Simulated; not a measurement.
# CH₄ClOSi radical: single points with varied inputs

Aim: run CH₄ClOSi radical under a spread of inputs, and see what each costs and gives.

Computed with an electronic-structure code, Gaussian basis. Level: the settings change from run to run.

## Step 1: The relaxed structure

The geometry comes from an earlier relaxation with PBE0-D4 in a triple-zeta def2 set; it is a stationary point, not always the lowest conformer.

SMILES `C[Si](O)Cl`, 8 atoms, charge 0, spin multiplicity 2.

Atoms are counted from 1 here; the program's logs count them from 0.

Bond lengths: C1–Si2 1.861 Å, C1–H5 1.091 Å, C1–H6 1.094 Å, C1–H7 1.092 Å, Si2–O3 1.645 Å, Si2–Cl4 2.077 Å, O3–H8 0.959 Å. Angles: Si2–C1–H5 110.6°, Si2–C1–H6 109.2°, Si2–C1–H7 110.0°, H5–C1–H6 109.0°, H5–C1–H7 109.0°, H6–C1–H7 108.9°, C1–Si2–O3 106.5°, C1–Si2–Cl4 109.5°, O3–Si2–Cl4 109.7°, Si2–O3–H8 117.7°.

Geometry (Å):

```xyz
8
charge 0, multiplicity 2
C    -0.7425    0.8879   -0.1033
Si    0.6701   -0.2684   -0.4634
O     1.3207   -0.6763    0.9910
Cl   -0.0523   -1.9713   -1.4084
H    -1.2452    1.1792   -1.0264
H    -1.4606    0.3847    0.5504
H    -0.3736    1.7842    0.3994
H     1.9756   -1.3770    1.0050
```

## Step 2: HSE06/x2c-TZVPPall

Options: restricted open-shell orbitals.

Input file in.yaml:

```yaml
crystal:
  periodic: [false, false, false]
  atoms:
    - {symbol: C, position_ang: [-0.742511, 0.887918, -0.103259]}
    - {symbol: Si, position_ang: [0.670138, -0.268396, -0.463386]}
    - {symbol: O, position_ang: [1.320731, -0.676262, 0.990975]}
    - {symbol: Cl, position_ang: [-0.052325, -1.971348, -1.408448]}
    - {symbol: H, position_ang: [-1.245202, 1.179216, -1.026414]}
    - {symbol: H, position_ang: [-1.460581, 0.384725, 0.550442]}
    - {symbol: H, position_ang: [-0.373622, 1.784163, 0.399372]}
    - {symbol: H, position_ang: [1.975570, -1.377017, 1.005018]}
basis:
  gaussian: {orbitals: x2c-TZVPPall}
magnetization: {spin_polarized: false, initial_magnetization: 1}
hamiltonian: {xc: {name: HSE06}}
output: {forces: true}
```

Run with:

```
dft run in.yaml --threads 2 --pin off --events-out ev --progress --plain --max-ram 32768MiB --backend cpu
```

Output (excerpt; [...] marks lines left out):

```text
Functional definition: HSE06
  name "HSE06"
  cite "Heyd, Scuseria & Ernzerhof, J. Chem. Phys. 118, 8207 (2003) doi:10.1063/1.1564060"
  cite "Krukau, Vydrov, Izmaylov & Scuseria, J. Chem. Phys. 125, 224106 (2006) doi:10.1063/1.2404663"
  cite "Heyd & Scuseria, J. Chem. Phys. 120, 7274 (2004) doi:10.1063/1.1668634"
  cite "Ernzerhof & Perdew, J. Chem. Phys. 109, 3313 (1998) doi:10.1063/1.476928"
  cite "Perdew, Burke & Ernzerhof, Phys. Rev. Lett. 77, 3865 (1996) doi:10.1103/PhysRevLett.77.3865"
  parent pbe
[...]
  # The whole range is PBE's own exchange, as in plane waves. The composition of these papers is wPBEh.
[...]
1173 factors; their error is unknown
93 factors; integrals over basis functions are off by at most 4.0e-7 eV
[...]
mean field -23598.96149824 eV, -867.2458391099 hartree, gradient 3.9e-5 eV, S^2 0.750000; 0 other end points of the search recorded, 0 dependent functions left out
[...]
reference -23598.96153539 eV, -867.2458404748 hartree; 25, 24 occupied and 177, 178 virtual orbitals, 1173 factors
Total energy: -23598.96153539 eV, -867.2458404748 hartree
Relativity: scalar
Atom 0 at    -0.742511     0.887918    -0.103259 Å, force    -0.017722     0.024985     0.009020 eV/Å
Atom 1 at     0.670138    -0.268396    -0.463386 Å, force     0.005476    -0.005381    -0.001406 eV/Å
Atom 2 at     1.320731    -0.676262     0.990975 Å, force     0.066073    -0.064214     0.016587 eV/Å
Atom 3 at    -0.052325    -1.971348    -1.408448 Å, force    -0.005209    -0.019254    -0.017296 eV/Å
Atom 4 at    -1.245202     1.179216    -1.026414 Å, force     0.012386    -0.005347     0.021791 eV/Å
Atom 5 at    -1.460581     0.384725     0.550442 Å, force     0.013965     0.013056    -0.013160 eV/Å
Atom 6 at    -0.373622     1.784163     0.399372 Å, force    -0.013277    -0.015775    -0.009879 eV/Å
Atom 7 at     1.975570    -1.377017     1.005018 Å, force    -0.061693     0.071929    -0.005657 eV/Å
Dipole moment:     0.102897     0.145585     0.113380 e Å
```

Run time: 9 s. Hardware: 2 threads, shared host; peak memory 0.64 GiB.

Largest force 0.095 eV/Å, dipole 1.01 D.

## Step 3: SVWN5/def2-TZVPD

Edit in.yaml of step 2 so:

```diff
@@ -12,5 +12,5 @@
 basis:
-  gaussian: {orbitals: x2c-TZVPPall}
-magnetization: {spin_polarized: false, initial_magnetization: 1}
-hamiltonian: {xc: {name: HSE06}}
+  gaussian: {orbitals: def2-TZVPD}
+magnetization: {spin_polarized: true, initial_magnetization: 1}
+hamiltonian: {xc: {name: SVWN5}}
 output: {forces: true}
```

Same command.

Output (excerpt; [...] marks lines left out):

```text
Functional definition: SVWN5
  name "SVWN5"
  cite "Dirac, Proc. Camb. Phil. Soc. 26, 376 (1930) doi:10.1017/S0305004100016108"
  cite "Slater, Phys. Rev. 81, 385 (1951) doi:10.1103/PhysRev.81.385"
  cite "Vosko, Wilk & Nusair, Can. J. Phys. 58, 1200 (1980) doi:10.1139/p80-159"
[...]
1117 factors; their error is unknown
[...]
mean field -23456.79057786 eV, -862.0211541525 hartree, gradient 5.8e-5 eV, S^2 0.751032; 0 other end points of the search recorded, 0 dependent functions left out
[...]
reference -23456.79063687 eV, -862.0211563214 hartree; 25, 24 occupied and 177, 178 virtual orbitals, 1117 factors
Total energy: -23456.79063687 eV, -862.0211563214 hartree
Atom 0 at    -0.742511     0.887918    -0.103259 Å, force     0.346560    -0.292321    -0.058226 eV/Å
Atom 1 at     0.670138    -0.268396    -0.463386 Å, force    -0.118625     0.096047    -0.040557 eV/Å
Atom 2 at     1.320731    -0.676262     0.990975 Å, force    -0.526133     0.504335    -0.051232 eV/Å
Atom 3 at    -0.052325    -1.971348    -1.408448 Å, force     0.008020     0.067351     0.059419 eV/Å
Atom 4 at    -1.245202     1.179216    -1.026414 Å, force    -0.111727     0.060487    -0.264105 eV/Å
Atom 5 at    -1.460581     0.384725     0.550442 Å, force    -0.192219    -0.167807     0.187578 eV/Å
Atom 6 at    -0.373622     1.784163     0.399372 Å, force     0.119622     0.234230     0.132089 eV/Å
Atom 7 at     1.975570    -1.377017     1.005018 Å, force     0.474502    -0.502322     0.035034 eV/Å
Dipole moment:     0.072545     0.147130     0.132143 e Å
```

Run time: 3.4 s. Hardware: 2 threads, shared host.

Largest force 0.731 eV/Å, dipole 1.01 D, ⟨S²⟩ 0.751.

## Step 4: wB97X/ANO-RCC-VTZP

This run has charge -1, multiplicity 1.

Edit in.yaml of step 3 so:

```diff
@@ -12,5 +12,4 @@
 basis:
-  gaussian: {orbitals: def2-TZVPD}
-magnetization: {spin_polarized: true, initial_magnetization: 1}
-hamiltonian: {xc: {name: SVWN5}}
-output: {forces: true}
+  gaussian: {orbitals: ANO-RCC-VTZP}
+total_charge: -1
+hamiltonian: {xc: {name: wB97X}}
```

The command is unchanged.

Output (excerpt; [...] marks lines left out):

```text
Functional definition: wB97X
  name "wB97X"
  cite "Chai & Head-Gordon, J. Chem. Phys. 128, 084106 (2008) doi:10.1063/1.2834918"
  cite "Becke, J. Chem. Phys. 107, 8554 (1997) doi:10.1063/1.475007"
[...]
  # The coefficients of nought are those of the uniform gas.
[...]
      + exact_x_lr(omega)
[...]
      + integral(e_c_pw_opposite_spin*poly(b97_u_opposite, 1, cos1, cos2, cos3, cos4))
1341 factors; their error is unknown
349 factors; integrals over basis functions are off by at most 6.2e-6 eV
[...]
mean field -23610.65629408 eV, -867.6756149297 hartree, gradient 3.7e-5 eV, S^2 0.000000; 0 other end points of the search recorded, 0 dependent functions left out
reference -23610.65624781 eV, -867.6756132295 hartree; 25, 25 occupied and 159, 159 virtual orbitals, 1341 factors
Total energy: -23610.65624781 eV, -867.6756132295 hartree
Relativity: scalar
```

Run time: 14 s. Hardware: 2 threads, shared host; peak memory 0.54 GiB.

## Step 5: r2SCANh/def2-mTZVP

Set apart from the defaults: atoms shaken by 0.03 Å.

Input file in.yaml:

```yaml
crystal:
  periodic: [false, false, false]
  atoms:
    - {symbol: C, position_ang: [-0.755533, 0.893013, -0.161194]}
    - {symbol: Si, position_ang: [0.665761, -0.302031, -0.432707]}
    - {symbol: O, position_ang: [1.318086, -0.666862, 0.991563]}
    - {symbol: Cl, position_ang: [-0.048540, -1.954106, -1.391240]}
    - {symbol: H, position_ang: [-1.236852, 1.179794, -1.033380]}
    - {symbol: H, position_ang: [-1.431245, 0.444916, 0.588272]}
    - {symbol: H, position_ang: [-0.420142, 1.745154, 0.422033]}
    - {symbol: H, position_ang: [2.028281, -1.417567, 0.972316]}
basis:
  gaussian: {orbitals: def2-mTZVP}
magnetization: {spin_polarized: true, initial_magnetization: 1}
hamiltonian: {xc: {name: r2SCANh}}
output: {forces: true}
```

Same command.

Output (excerpt; [...] marks lines left out):

```text
Functional definition: r2SCANh
  name "r2SCANh"
  cite "Bursch, Neugebauer, Ehlert & Grimme, J. Chem. Phys. 156, 134105 (2022) doi:10.1063/5.0086040"
  cite "Furness, Kaplan, Ning, Perdew & Sun, J. Phys. Chem. Lett. 11, 8208 (2020) doi:10.1021/acs.jpclett.0c02405"
  cite "Furness, Kaplan, Ning, Perdew & Sun, J. Phys. Chem. Lett. 11, 9248 (2020) doi:10.1021/acs.jpclett.0c03077"
  parent r2scan
[...]
897 factors; integrals over basis functions are off by at most 1.3e-3 eV
[...]
mean field -23548.98491709 eV, -865.4092336276 hartree, gradient 5.7e-5 eV, S^2 0.752193; 0 other end points of the search recorded, 0 dependent functions left out
[...]
reference -23548.98492888 eV, -865.4092340611 hartree; 25, 24 occupied and 74, 75 virtual orbitals, 897 factors
Total energy: -23548.98492888 eV, -865.4092340611 hartree
Atom 0 at    -0.755533     0.893013    -0.161194 Å, force     1.061512    -0.981683     2.822243 eV/Å
Atom 1 at     0.665761    -0.302031    -0.432707 Å, force    -0.297943     1.445291    -1.280210 eV/Å
Atom 2 at     1.318086    -0.666862     0.991563 Å, force     2.436340    -2.504948     1.289761 eV/Å
Atom 3 at    -0.048540    -1.954106    -1.391240 Å, force    -0.334477    -0.845194    -0.360557 eV/Å
Atom 4 at    -1.236852     1.179794    -1.033380 Å, force    -1.021607     0.531726    -1.528090 eV/Å
Atom 5 at    -1.431245     0.444916     0.588272 Å, force    -0.228464    -0.251880    -0.665816 eV/Å
Atom 6 at    -0.420142     1.745154     0.422033 Å, force     0.373791     0.490582    -0.396394 eV/Å
Atom 7 at     2.028281    -1.417567     0.972316 Å, force    -1.989152     2.116106     0.119064 eV/Å
Dipole moment:     0.151118     0.118897     0.164047 e Å
```

It took 5.5 s on 2 threads, shared host.

Largest force 3.725 eV/Å, dipole 1.21 D, ⟨S²⟩ 0.752.

## Step 6: wB97X/aug-cc-pVTZ

This run has charge -1, multiplicity 1, unrestricted orbitals, a grid of angular degree 47.

Input file in.yaml:

```yaml
crystal:
  periodic: [false, false, false]
  atoms:
    - {symbol: C, position_ang: [-0.742511, 0.887918, -0.103259]}
    - {symbol: Si, position_ang: [0.670138, -0.268396, -0.463386]}
    - {symbol: O, position_ang: [1.320731, -0.676262, 0.990975]}
    - {symbol: Cl, position_ang: [-0.052325, -1.971348, -1.408448]}
    - {symbol: H, position_ang: [-1.245202, 1.179216, -1.026414]}
    - {symbol: H, position_ang: [-1.460581, 0.384725, 0.550442]}
    - {symbol: H, position_ang: [-0.373622, 1.784163, 0.399372]}
    - {symbol: H, position_ang: [1.975570, -1.377017, 1.005018]}
basis:
  gaussian: {orbitals: aug-cc-pVTZ, final_grid: {core_spheres: 20, valence_spheres: 16, degree: 47}}
total_charge: -1
magnetization: {spin_polarized: true, initial_magnetization: 0}
hamiltonian: {xc: {name: wB97X}}
```

Same command.

Output (excerpt; [...] marks lines left out):

```text
Functional definition: wB97X
  name "wB97X"
  cite "Chai & Head-Gordon, J. Chem. Phys. 128, 084106 (2008) doi:10.1063/1.2834918"
  cite "Becke, J. Chem. Phys. 107, 8554 (1997) doi:10.1063/1.475007"
[...]
  # The coefficients of nought are those of the uniform gas.
[...]
      + exact_x_lr(omega)
[...]
      + integral(e_c_pw_opposite_spin*poly(b97_u_opposite, 1, cos1, cos2, cos3, cos4))
1362 factors; their error is unknown
435 factors; integrals over basis functions are off by at most 2.1e-5 eV
[...]
mean field -23553.24029468 eV, -865.5656158699 hartree, gradient 5.3e-5 eV, S^2 0.000000; 0 other end points of the search recorded, 0 dependent functions left out
reference -23553.24024736 eV, -865.5656141308 hartree; 25, 25 occupied and 259, 259 virtual orbitals, 1362 factors
Total energy: -23553.24024736 eV, -865.5656141308 hartree
```

Wall time 27 s (2 threads, shared host); peak memory 1.4 GiB.

⟨S²⟩ 0.000.

[end of part 1 of 2]
